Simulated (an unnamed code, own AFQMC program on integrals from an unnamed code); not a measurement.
# GeNH (triplet): AFQMC on the coupled-cluster ladder at distance Ge1–N2 = 2.591 Å, cc-pVDZ, part 2 of 2

unnamed code, Gaussian basis, and an in-house AFQMC program on its integrals; all values are calculated; cc-pVDZ, frozen cores. Earlier steps stand in the parts before.

### 12 CCSDT(Q) on UHF

The input, in.yaml:

```yaml
crystal:
  periodic: [false, false, false]
  atoms:
    - {symbol: Ge, position_ang: [0.000000, -0.033136, 0.412188]}
    - {symbol: N, position_ang: [0.000000, 0.059429, -2.177158]}
    - {symbol: H, position_ang: [0.000000, 1.562157, 0.549092]}
basis:
  gaussian: {orbitals: cc-pVDZ}
magnetization: {spin_polarized: true, initial_magnetization: 2}
correlation: {method: ccsdt_q, electrons: outside_noble_gas}
```

Command:

```
> dft run in.yaml --threads 1 --pin off --events-out ev --progress --plain --max-ram 1382MiB
```

Standard output, cut to the lines that bear on the results:

```text
Functional definition: HF
  name "HF"
  cite "Fock, Z. Phys. 61, 126 (1930) doi:10.1007/BF01340294"
  parent pbe
[...]
877 factors; integrals over basis functions are off by at most 1.6e-7 eV
[...]
mean field -57967.12406385 eV, -2130.2525178186 hartree, gradient 2.2e-6 eV, S^2 3.049284; 20 other end points of the search recorded, 0 dependent functions left out
determinant -57967.12406385 eV, -2130.2525178186 hartree, with singles and doubles -57971.87045258 eV, -2130.4269443873 hartree
determinant -57967.03511883 eV, -2130.2492491494 hartree, with singles and doubles -57972.18533167 eV, -2130.4385159802 hartree
determinant -57965.55214805 eV, -2130.1947509783 hartree, with singles and doubles -57970.76202698 eV, -2130.3862104976 hartree
determinant -57965.46083305 eV, -2130.1913952139 hartree, with singles and doubles -57970.46771399 eV, -2130.3753946949 hartree
[...]
determinant -57964.35985734 eV, -2130.1509351030 hartree, with singles and doubles -57970.51306048 eV, -2130.3770611477 hartree
determinant -57967.12406385 eV, -2130.2525178186 hartree, with singles and doubles -57971.87727680 eV, -2130.4271951726 hartree
determinant -57967.03511883 eV, -2130.2492491494 hartree, with singles and doubles -57972.21529764 eV, -2130.4396172095 hartree
15 core orbitals not correlated: weight in the atoms' cores, before any rotation towards them, 1.000 or more for the frozen orbitals, at most 0.000 for the correlated occupied ones
reference -57967.03511883 eV, -2130.2492491494 hartree; 6, 4 occupied and 25, 27 virtual orbitals, 877 factors
second order -3.91045710 eV of doubles, -0.00000000 eV of singles
cycle   1  -4.65440377 eV  change   -7.4e-1 eV  update   8.2e-2
[...]
cycle  36  -5.42540817 eV  change    6.3e-8 eV  update   2.7e-7
perturbative correction -0.01716311 eV, -0.0006307327 hartree
Total energy: -57972.47769011 eV, -2130.4492599548 hartree
```

Run time: 17 s. Hardware: 1 thread of Intel Xeon 6975P-C (Granite Rapids), shared host.

From the report: ⟨S²⟩ of the determinant 2.732 (pure triplet: 2.00); correlation -5.4426 eV; T1 0.072; largest double amplitude 0.17. The determinant is far from a pure spin state, so its energy mixes those of several spin states (harmless only where they are near-degenerate, as at dissociation).

### 13 Phaseless AFQMC, CISD trial on UHF

It reads the integrals that the CCSD(T) run on this determinant wrote.

Command:

```
> afqmc ham --method phaseless --trial cisd --walkers 60 --populations 1 --least-time 40 --time-step 0.005 --steps-per-block 50 --equilibration-blocks 40 --max-blocks 300 --target-error 0.00076 --factor-cut 1e-05 --start spin_pure --seed 484 --release-times 0.24,0.51,0.99,1.62,2.4 --release-step 0.03 --release-every 4 --taylor-order 6
```

Standard output:

```text
orbitals 31  electrons 6 4  factors 223 of 508
reference energy -2130.24924658 Eh
CCSD correlation -0.19036795 Eh in 19 cycles, weight of the determinant in the CISD state 0.8172
energy of the start -2130.414465 Eh
 block  time / (1/Eh)  mean weight  energy / Eh
     1     0.250  0.9998  -2130.425437
     2     0.500  1.0006  -2130.431363
     3     0.750  1.0031  -2130.434817
     4     1.000  1.0006  -2130.437591
     5     1.250  0.9985  -2130.443248
     6     1.500  0.9982  -2130.446472
     7     1.750  1.0004  -2130.447551
     8     2.000  0.9996  -2130.447887
     9     2.250  1.0004  -2130.441208
    10     2.500  1.0002  -2130.449541
    11     2.750  1.0017  -2130.450222
    16     4.000  1.0010  -2130.451603
    21     5.250  1.0000  -2130.447195
    26     6.500  1.0017  -2130.450304
    31     7.750  1.0001  -2130.444086
    36     9.000  1.0012  -2130.447508
    41    10.250  0.9998  -2130.449406
    46    11.500  1.0013  -2130.449027
    51    12.750  1.0022  -2130.456181
    56    14.000  1.0001  -2130.448767
    61    15.250  0.9985  -2130.444337
    66    16.500  0.9998  -2130.443838
    71    17.750  1.0001  -2130.448228
    76    19.000  0.9994  -2130.444331
    81    20.250  1.0014  -2130.448144
    86    21.500  1.0017  -2130.445603
    91    22.750  0.9989  -2130.456482
    96    24.000  1.0008  -2130.458615
   101    25.250  0.9999  -2130.453261
   106    26.500  1.0019  -2130.447604
   111    27.750  0.9982  -2130.461147
   116    29.000  1.0016  -2130.457459
   121    30.250  0.9981  -2130.445193
   126    31.500  0.9996  -2130.446099
   131    32.750  1.0011  -2130.450360
   136    34.000  0.9987  -2130.453575
   141    35.250  1.0006  -2130.443630
   146    36.500  0.9970  -2130.432592
   151    37.750  0.9984  -2130.448641
   156    39.000  0.9993  -2130.448542
   161    40.250  0.9995  -2130.437323
   166    41.500  0.9988  -2130.448845
   171    42.750  1.0023  -2130.448100
   176    44.000  1.0008  -2130.442998
   181    45.250  0.9993  -2130.444489
   186    46.500  0.9989  -2130.446787
   191    47.750  1.0007  -2130.451504
   196    49.000  1.0003  -2130.446147
blocks merged  error / Eh  count
     1  0.000382  160
     2  0.000471  80
     4  0.000577  40
     8  0.000710  20
    16  0.000860  10
released: time / (1/Eh)  energy / Eh  error  mean overlap
  0.24  -2130.448818  0.000799  1.0017
  0.51  -2130.448334  0.000729  1.0053
  0.99  -2130.448420  0.000695  1.0214
  1.62  -2130.449566  0.000738  1.0240
  2.40  -2130.450330  0.001026  0.9929
energy -2130.448756 +/- 0.000710 Eh
```

Hardware: 1 thread of Intel Xeon 6975P-C (Granite Rapids), shared host.

Energy -57972.4640 ± 0.0193 eV. The run doesn't count as converged. Caveats: constraint bias not in the error; halves of the run differ. The error still grows with block length (0.0157 to 0.0234 eV), so the bar may be too small.

### 14 Phaseless AFQMC, CID trial on UHF (settings varied)

It reads the integrals that the CCSD(T) run on this determinant wrote.

Command:

```
> afqmc ham --method phaseless --trial cid --walkers 80 --populations 1 --least-time 40 --time-step 0.0025 --steps-per-block 10 --equilibration-blocks 120 --max-blocks 1600 --target-error 0.00152 --factor-cut 0.0001 --start spin_pure --seed 6150 --taylor-order 8
```

Standard output:

```text
orbitals 31  electrons 6 4  factors 182 of 508
reference energy -2130.24924658 Eh
CCSD correlation -0.19036549 Eh in 19 cycles, weight of the determinant in the CISD state 0.8172
energy of the start -2130.477227 Eh
 block  time / (1/Eh)  mean weight  energy / Eh
     1     0.025  0.9997  -2130.475407
     2     0.050  0.9996  -2130.474440
     3     0.075  0.9999  -2130.473113
     4     0.100  1.0006  -2130.472189
     5     0.125  0.9997  -2130.470836
     6     0.150  0.9992  -2130.470231
     7     0.175  0.9994  -2130.469592
     8     0.200  1.0011  -2130.468180
     9     0.225  1.0002  -2130.467653
    10     0.250  1.0003  -2130.467791
    38     0.950  0.9995  -2130.459642
    75     1.875  1.0000  -2130.458778
   112     2.800  0.9995  -2130.452474
   149     3.725  0.9997  -2130.448747
   186     4.650  1.0001  -2130.460014
   223     5.575  0.9997  -2130.447511
   260     6.500  1.0003  -2130.455484
   297     7.425  1.0003  -2130.448202
   334     8.350  1.0006  -2130.457965
   371     9.275  1.0003  -2130.455298
   408    10.200  0.9994  -2130.459318
   445    11.125  0.9995  -2130.446985
   482    12.050  1.0005  -2130.440588
   519    12.975  1.0004  -2130.457573
   556    13.900  0.9999  -2130.447768
   593    14.825  1.0000  -2130.451432
   630    15.750  1.0007  -2130.456691
   667    16.675  1.0002  -2130.452294
   704    17.600  1.0010  -2130.453325
   741    18.525  1.0008  -2130.459141
   778    19.450  0.9999  -2130.457778
   815    20.375  1.0004  -2130.455971
   852    21.300  1.0004  -2130.456035
   889    22.225  0.9994  -2130.452730
   926    23.150  1.0005  -2130.462731
   963    24.075  1.0012  -2130.451368
  1000    25.000  1.0008  -2130.448917
  1037    25.925  1.0003  -2130.462432
  1074    26.850  0.9987  -2130.441552
  1111    27.775  1.0007  -2130.454590
  1148    28.700  1.0003  -2130.458017
  1185    29.625  0.9989  -2130.464282
  1222    30.550  1.0005  -2130.459959
  1259    31.475  1.0001  -2130.454813
  1296    32.400  0.9998  -2130.463232
  1333    33.325  0.9993  -2130.461685
  1370    34.250  0.9994  -2130.455278
  1407    35.175  0.9999  -2130.457302
  1444    36.100  0.9998  -2130.456230
  1481    37.025  1.0000  -2130.464853
blocks merged  error / Eh  count
     1  0.000150  1379
     2  0.000207  689
     4  0.000282  344
     8  0.000381  172
    16  0.000507  86
    32  0.000664  43
    64  0.000736  21
   128  0.000947  10
energy -2130.454468 +/- 0.000736 Eh
```

Energy -57972.6194 ± 0.0200 eV. Caveats: constraint bias not in the error. The error still grows with block length (0.0181 to 0.0258 eV), so the bar may be too small.

### 15 All levels side by side

On the ROHF determinant, counted from CCSDT(Q) (a yardstick, not exact):

```tsv
level	energy (eV)	from CCSDT(Q) (kcal/mol)	statistical error (kcal/mol)
HF	-57965.8222	+153.48	
MP2	-57970.8614	+37.28	
CCSD	-57972.1670	+7.17	
CCSD(T)	-57972.3949	+1.91	
CCSDT(Q)	-57972.4779	0.00	
Phaseless AFQMC, CISD trial, step 0.005, 60 walkers	-57972.3848	+2.15	0.40
```

On the UHF determinant, counted from CCSDT(Q) (a yardstick, not exact):

```tsv
level	energy (eV)	from CCSDT(Q) (kcal/mol)	statistical error (kcal/mol)
HF	-57967.0350	+125.51	
MP2	-57970.9455	+35.33	
CCSD	-57972.2152	+6.05	
CCSD(T)	-57972.3634	+2.64	
CCSDT(Q)	-57972.4777	0.00	
Phaseless AFQMC, CID trial, step 0.0025, 80 walkers	-57972.6194	-3.27	0.46
```

The functionals' totals stand on their own zeros and serve differences with other points: PBE -58007.741 eV; r2SCAN -58016.943 eV; PBE0 -58009.145 eV; B3LYP -58019.453 eV; wB97M-V -58014.336 eV; B2PLYP -58005.275 eV.

### 16 Summary of results

What follows sums up all 2 parts.

```
                                         quantity                  value
                    CCSD(T) on ROHF from CCSDT(Q)         +1.91 kcal/mol
Phaseless AFQMC, CISD trial on ROHF from CCSDT(Q)  +2.15 ± 0.40 kcal/mol
                     CCSD(T) on UHF from CCSDT(Q)         +2.64 kcal/mol
```

In words: On ROHF the phaseless walk with the CISD trial lies +2.15 kcal/mol from CCSDT(Q), 5 times its error bar. Error bars are statistical and leave out the constraint, the time step and what remains of the start.
